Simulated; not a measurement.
# TiZn: shifting one sublattice

Aim: for TiZn, map the energy as every Zn atom is pushed off its site.

Method: DFT LDA, scalar-relativistic, plane waves, PAW.

### Step 1. The structure to begin with

It takes space group Pm-3m (No. 221, cubic). Conventional cell: a = 3.124 Å, b = 3.124 Å, c = 3.124 Å, α = 90.00°, β = 90.00°, γ = 90.00°. Ti (site symmetry m-3m) has 8 Zn at 2.71 Å as nearest neighbours. Around Zn (site symmetry m-3m) lie 8 Ti at 2.71 Å.

Coordinates:

```xyz
2
Lattice="3.1237 0.0000 0.0000 0.0000 3.1237 0.0000 0.0000 0.0000 3.1237" Properties=species:S:1:pos:R:3 pbc="T T T"
Ti    1.5619    1.5619    1.5619
Zn    0.0000    0.0000    0.0000
```

Source of the structure: the Materials Project (structure only).

### Step 2. Probe: one point at the start

Contents of input.yaml:

```yaml
crystal:
  lattice:
    - [3.12374757, 0.0, 0.0]
    - [0.0, 3.12374757, 0.0]
    - [0.0, 0.0, 3.12374757]
  atoms:
    - { symbol: Ti, position: [0.5, 0.5, 0.5] }
    - { symbol: Zn, position: [0.0, 0.0, 0.0] }
basis:
  ecutwfc: 420
kpoints:
  mp_grid: { grid: [6, 6, 6] }
hamiltonian:
  xc: lda
scf:
  occupations: { method: gaussian, width: 0.1 }
output:
  forces: true
  stress: true
  eigenvalues: true
```

What it wrote, cut to the lines that bear on the results:

```text
Warning: RAYON_NUM_THREADS=1 ignored (pool sized by the plan → 1); use --threads N
[...]
Pseudopotentials: kind: paw
Pseudopotential: Ti, paw, valence charge 12, recommended cutoff 420 eV (normal), Ti.paw
Pseudopotential: Zn, paw, valence charge 12, recommended cutoff 420 eV (normal), Zn.paw
Functional definition: SPW92
[...]
Crystal: 2 atoms, lattice volume = 30.481 Å³
Basis set: ecut = 420 eV, 619 PW (Γ)
Bands: 16, of which v1, the nominal top of the filled ones, is band 12 counted from 1 (11 counted from 0)
Symmetry: 48 space group operations
Space group: Pm-3m (ITA 221), of the structure as read, at distance tolerance 3.1e-5 Å
k-points: 20 of 216
[...]
SCF iter   1: F=—  HF=-5696.984673 eV  |F-HF|=—  |Δ(HF+E_count)|=         —  Δρ=6.65e-3  dr2=1.14e-2  ethr=1.77e-3  ⟨swp⟩=4.8  Hψ=1550  notcnv=0
[...]
SCF iter   6: F=-5696.982104 eV  HF=-5696.982104 eV  |F-HF|=1.05e-9  |Δ(HF+E_count)|=   4.75e-8  Δρ=2.11e-6  dr2=1.24e-9  ethr=4.17e-10  ⟨swp⟩=4.8  Hψ=1294  notcnv=0
[...]
SCF converged after 6 iterations
Free energy (F): -5696.982104 eV
[...]
E sigma→0 (E₀):  -5696.980270 eV
Entropy (-TS):   -0.003668 eV (-1.834 meV/atom)
Fermi energy:    12.617049 eV
[...]
--- Forces (eV/Å), atoms counted from 1 ---
  atom   1  Ti     0.00000000    -0.00000000     0.00000000
  atom   2  Zn    -0.00000000    -0.00000000    -0.00000000
[...]
--- Stress (GPa, compression-positive) ---
       -7.120596       0.000000       0.000000
       -0.000000      -7.120596      -0.000000
       -0.000000       0.000000      -7.120596
  P = ⅓ Tr σ = -7.1206 GPa (-71.206 kbar)
--- Band table (eV; the first three rows and the last of 20) ---
  k-point 0: bands = ["-43.6669", "-20.1371", "-20.1371", "-20.1371", "4.1998", "5.2679", "5.2679", "5.7356", "5.7356", "5.7356", "12.1560", "12.1560", "14.8513", "14.8513", "14.8513", "19.0554"]
[...]
```

Run time: 0.76 s. Hardware: 1 thread of an Arm CPU, shared host; peak memory 0.28 GiB.

No relaxation comes first: the listed cell is the starting point.

### Step 3. The reference: the undisturbed cell on the scan's mesh

input.yaml, as its differences from that of step 2:

```diff
@@ -11,3 +11,3 @@
 kpoints:
-  mp_grid: { grid: [6, 6, 6] }
+  mp_grid: { grid: [16, 16, 16] }
 hamiltonian:
@@ -15,3 +15,3 @@
 scf:
-  occupations: { method: gaussian, width: 0.1 }
+  occupations: { method: gaussian, width: 0.15 }
 output:
```

What it wrote, cut to the lines that bear on the results:

```text
Warning: RAYON_NUM_THREADS=1 ignored (pool sized by the plan → 1); use --threads N
[...]
[... 4 set-up lines as earlier in the session ...]
[...]
Crystal: 2 atoms, lattice volume = 30.481 Å³
Basis set: ecut = 420 eV, 619 PW (Γ)
Bands: 16, of which v1, the nominal top of the filled ones, is band 12 counted from 1 (11 counted from 0)
[... 2 set-up lines as earlier in the session ...]
k-points: 165 of 4096
[...]
SCF iter   1: F=—  HF=-5696.987284 eV  |F-HF|=—  |Δ(HF+E_count)|=         —  Δρ=6.44e-3  dr2=9.42e-3  ethr=1.77e-3  ⟨swp⟩=4.9  Hψ=12459  notcnv=0
[...]
SCF iter   6: F=-5696.985168 eV  HF=-5696.985168 eV  |F-HF|=4.86e-9  |Δ(HF+E_count)|=   2.89e-7  Δρ=1.35e-5  dr2=3.00e-8  ethr=4.17e-10  ⟨swp⟩=5.1  Hψ=11678  notcnv=0
[...]
SCF converged after 6 iterations
Free energy (F): -5696.985168 eV
[...]
E sigma→0 (E₀):  -5696.981598 eV
Entropy (-TS):   -0.007140 eV (-3.570 meV/atom)
Fermi energy:    12.713216 eV
[...]
--- Forces (eV/Å), atoms counted from 1 ---
  atom   1  Ti     0.00000000    -0.00000000     0.00000000
  atom   2  Zn    -0.00000000     0.00000000     0.00000000
[...]
--- Stress (GPa, compression-positive) ---
       -7.157341       0.000000       0.000000
        0.000000      -7.157341       0.000000
        0.000000       0.000000      -7.157341
  P = ⅓ Tr σ = -7.1573 GPa (-71.573 kbar)
--- Band table (eV; the first three rows and the last of 165) ---
  k-point 0: bands = ["-43.6550", "-20.1258", "-20.1258", "-20.1258", "4.1986", "5.2627", "5.2627", "5.7300", "5.7300", "5.7300", "12.1629", "12.1629", "14.8603", "14.8603", "14.8603", "19.0543"]
[...]
```

Wall time 3.7 s (1 thread of an Arm CPU, shared host); peak memory 0.35 GiB.

The reference gives a free energy of -5696.9852 eV, pressure -7.16 GPa, largest force 0.000 eV/Å and gap on the mesh none (metal).

### Step 4. Setting up shifting one sublattice

Every Zn atom is moved by x along the Cartesian unit vector (-0.577, -0.577, -0.577); the cell and all other atoms stay fixed. Forces below are components along that vector, summed over the moved atoms.

### Step 5. x = -0.300 Å

input.yaml, as its differences from that of step 3:

```diff
@@ -7,3 +7,3 @@
     - { symbol: Ti, position: [0.5, 0.5, 0.5] }
-    - { symbol: Zn, position: [0.0, 0.0, 0.0] }
+    - { symbol: Zn, position: [0.0554478481, 0.0554478481, 0.0554478481] }
 basis:
```

What it wrote, cut to the lines that bear on the results:

```text
Warning: RAYON_NUM_THREADS=1 ignored (pool sized by the plan → 1); use --threads N
[...]
[... 4 set-up lines as earlier in the session ...]
[...]
Crystal: 2 atoms, lattice volume = 30.481 Å³
Basis set: ecut = 420 eV, 619 PW (Γ)
Bands: 16, of which v1, the nominal top of the filled ones, is band 12 counted from 1 (11 counted from 0)
Symmetry: 6 space group operations
Space group: R3m (ITA 160), of the structure as read, at distance tolerance 3.1e-5 Å
k-points: 417 of 4096 (time reversal used)
[...]
SCF iter   1: F=—  HF=-5696.761903 eV  |F-HF|=—  |Δ(HF+E_count)|=         —  Δρ=7.08e-3  dr2=1.33e-2  ethr=1.77e-3  ⟨swp⟩=5.0  Hψ=31973  notcnv=0
[...]
SCF iter   7: F=-5696.758740 eV  HF=-5696.758740 eV  |F-HF|=7.38e-10  |Δ(HF+E_count)|=   2.65e-8  Δρ=4.28e-6  dr2=2.41e-9  ethr=4.17e-10  ⟨swp⟩=5.1  Hψ=28903  notcnv=0
[...]
SCF converged after 7 iterations
Free energy (F): -5696.758740 eV
[...]
E sigma→0 (E₀):  -5696.756107 eV
Entropy (-TS):   -0.005265 eV (-2.633 meV/atom)
Fermi energy:    12.749123 eV
[...]
--- Forces (eV/Å), atoms counted from 1 ---
  atom   1  Ti     0.94546463     0.94546463     0.94546463
  atom   2  Zn    -0.94546589    -0.94546589    -0.94546589
[...]
--- Stress (GPa, compression-positive) ---
       -3.518076       2.236463       2.236463
        2.236463      -3.518076       2.236463
        2.236463       2.236463      -3.518076
  P = ⅓ Tr σ = -3.5181 GPa (-35.181 kbar)
--- Band table (eV; the first three rows and the last of 417) ---
  k-point 0: bands = ["-43.6255", "-20.1312", "-20.0917", "-20.0917", "4.2202", "5.1585", "5.1585", "5.5685", "5.6533", "5.6533", "12.0661", "12.0661", "14.8074", "14.8402", "14.8402", "19.2911"]
[...]
```

Wall time 20 s (1 thread of an Arm CPU, shared host); peak memory 0.5 GiB.

### Step 6. At x = 0.225 Å

input.yaml, as its differences from that of step 5:

```diff
@@ -7,3 +7,3 @@
     - { symbol: Ti, position: [0.5, 0.5, 0.5] }
-    - { symbol: Zn, position: [0.0554478481, 0.0554478481, 0.0554478481] }
+    - { symbol: Zn, position: [-0.0415858861, -0.0415858861, -0.0415858861] }
 basis:
```

What it wrote, cut to the lines that bear on the results:

```text
[...]
SCF converged after 7 iterations
Free energy (F): -5696.862461 eV
[...]
E sigma→0 (E₀):  -5696.859421 eV
Entropy (-TS):   -0.006081 eV (-3.040 meV/atom)
Fermi energy:    12.734746 eV
[...]
--- Forces (eV/Å), atoms counted from 1 ---
  atom   1  Ti    -0.66002378    -0.66002378    -0.66002378
  atom   2  Zn     0.66002623     0.66002623     0.66002623
[...]
--- Stress (GPa, compression-positive) ---
       -5.140551       1.195495       1.195495
        1.195495      -5.140551       1.195495
        1.195495       1.195495      -5.140551
  P = ⅓ Tr σ = -5.1406 GPa (-51.406 kbar)
--- Band table (eV; the first three rows and the last of 417) ---
  k-point 0: bands = ["-43.6378", "-20.1281", "-20.1060", "-20.1060", "4.2105", "5.2058", "5.2058", "5.6407", "5.6883", "5.6883", "12.1075", "12.1075", "14.8291", "14.8476", "14.8476", "19.1863"]
[...]
```

Run time: 19 s. Hardware: 1 thread of an Arm CPU, shared host; peak memory 0.5 GiB.

### Step 7. x = -0.150 Å

input.yaml, as its differences from that of step 6:

```diff
@@ -7,3 +7,3 @@
     - { symbol: Ti, position: [0.5, 0.5, 0.5] }
-    - { symbol: Zn, position: [-0.0415858861, -0.0415858861, -0.0415858861] }
+    - { symbol: Zn, position: [0.027723924, 0.027723924, 0.027723924] }
 basis:
```

What it wrote, cut to the lines that bear on the results:

```text
Warning: RAYON_NUM_THREADS=1 ignored (pool sized by the plan → 1); use --threads N
[...]
[... 4 set-up lines as earlier in the session ...]
[...]
Crystal: 2 atoms, lattice volume = 30.481 Å³
Basis set: ecut = 420 eV, 619 PW (Γ)
Bands: 16, of which v1, the nominal top of the filled ones, is band 12 counted from 1 (11 counted from 0)
[... 2 set-up lines as earlier in the session ...]
k-points: 417 of 4096 (time reversal used)
[...]
SCF iter   1: F=—  HF=-5696.934447 eV  |F-HF|=—  |Δ(HF+E_count)|=         —  Δρ=6.60e-3  dr2=1.05e-2  ethr=1.77e-3  ⟨swp⟩=5.0  Hψ=31670  notcnv=0
[...]
SCF iter   7: F=-5696.932075 eV  HF=-5696.932075 eV  |F-HF|=1.33e-9  |Δ(HF+E_count)|=   2.13e-8  Δρ=3.15e-6  dr2=2.18e-9  ethr=4.17e-10  ⟨swp⟩=4.1  Hψ=22504  notcnv=0
[...]
SCF converged after 7 iterations
Free energy (F): -5696.932075 eV
[...]
E sigma→0 (E₀):  -5696.928740 eV
Entropy (-TS):   -0.006670 eV (-3.335 meV/atom)
Fermi energy:    12.723097 eV
[...]
--- Forces (eV/Å), atoms counted from 1 ---
  atom   1  Ti     0.41750584     0.41750584     0.41750584
  atom   2  Zn    -0.41751240    -0.41751240    -0.41751240
[...]
--- Stress (GPa, compression-positive) ---
       -6.270446       0.511913       0.511913
        0.511913      -6.270446       0.511913
        0.511913       0.511913      -6.270446
  P = ⅓ Tr σ = -6.2704 GPa (-62.704 kbar)
--- Band table (eV; the first three rows and the last of 417) ---
  k-point 0: bands = ["-43.6472", "-20.1266", "-20.1168", "-20.1168", "4.2038", "5.2379", "5.2379", "5.6908", "5.7119", "5.7119", "12.1380", "12.1380", "14.8460", "14.8542", "14.8542", "19.1126"]
[...]
```

Wall time 18 s (1 thread of an Arm CPU, shared host); peak memory 0.5 GiB.

### Step 8. At x = 0.075 Å

input.yaml, as its differences from that of step 7:

```diff
@@ -7,3 +7,3 @@
     - { symbol: Ti, position: [0.5, 0.5, 0.5] }
-    - { symbol: Zn, position: [0.027723924, 0.027723924, 0.027723924] }
+    - { symbol: Zn, position: [-0.013861962, -0.013861962, -0.013861962] }
 basis:
```

What it wrote, cut to the lines that bear on the results:

```text
Warning: RAYON_NUM_THREADS=1 ignored (pool sized by the plan → 1); use --threads N
[...]
[... 4 set-up lines as earlier in the session ...]
[...]
Crystal: 2 atoms, lattice volume = 30.481 Å³
Basis set: ecut = 420 eV, 619 PW (Γ)
Bands: 16, of which v1, the nominal top of the filled ones, is band 12 counted from 1 (11 counted from 0)
[... 2 set-up lines as earlier in the session ...]
k-points: 417 of 4096 (time reversal used)
[...]
SCF iter   1: F=—  HF=-5696.974256 eV  |F-HF|=—  |Δ(HF+E_count)|=         —  Δρ=6.48e-3  dr2=9.69e-3  ethr=1.77e-3  ⟨swp⟩=5.0  Hψ=31700  notcnv=0
[...]
SCF iter   6: F=-5696.972108 eV  HF=-5696.972108 eV  |F-HF|=2.60e-8  |Δ(HF+E_count)|=   3.16e-7  Δρ=1.58e-5  dr2=5.50e-8  ethr=4.17e-10  ⟨swp⟩=5.4  Hψ=29624  notcnv=0
[...]
SCF converged after 6 iterations
Free energy (F): -5696.972108 eV
[...]
E sigma→0 (E₀):  -5696.968597 eV
Entropy (-TS):   -0.007023 eV (-3.511 meV/atom)
Fermi energy:    12.715717 eV
[...]
--- Forces (eV/Å), atoms counted from 1 ---
  atom   1  Ti    -0.20219645    -0.20219645    -0.20219645
  atom   2  Zn     0.20216314     0.20216314     0.20216314
[...]
--- Stress (GPa, compression-positive) ---
       -6.937011       0.125162       0.125162
        0.125162      -6.937011       0.125162
        0.125162       0.125162      -6.937011
  P = ⅓ Tr σ = -6.9370 GPa (-69.370 kbar)
--- Band table (eV; the first three rows and the last of 417) ---
  k-point 0: bands = ["-43.6531", "-20.1260", "-20.1236", "-20.1236", "4.1999", "5.2566", "5.2566", "5.7203", "5.7256", "5.7256", "12.1566", "12.1566", "14.8567", "14.8587", "14.8587", "19.0688"]
[...]
```

It took 16 s on 1 thread of an Arm CPU, shared host; peak memory 0.5 GiB.

### Step 9. All points together

Collected from the runs (energy zero: the undisturbed cell):

| x (Å) | ΔE (meV/cell) | force on the moved atoms (eV/Å) | pressure (GPa) | gap on the mesh (eV) |
| --- | --- | --- | --- | --- |
| -0.300 | 226.4 | 1.638 | -3.5 | 0.05 |
| -0.150 | 53.1 | 0.723 | -6.3 | 0.00 |
| 0.000 | 0.0 | 0.000 | -7.2 | 0.00 |
| 0.075 | 13.1 | -0.350 | -6.9 | 0.00 |
| 0.225 | 122.7 | -1.143 | -5.1 | 0.00 |

### Step 10. Outcome

| quantity | value |
| --- | --- |
| force constant along x, from the points at -0.150, 0 and 0.075 Å | 4.72 eV/Å² |

In words: The restoring force grows by 4.72 eV/Å per Å near the site. The step of 0.15 Å is wide, so anharmonic terms mix in. The undisturbed cell stays the lowest of the sampled points.
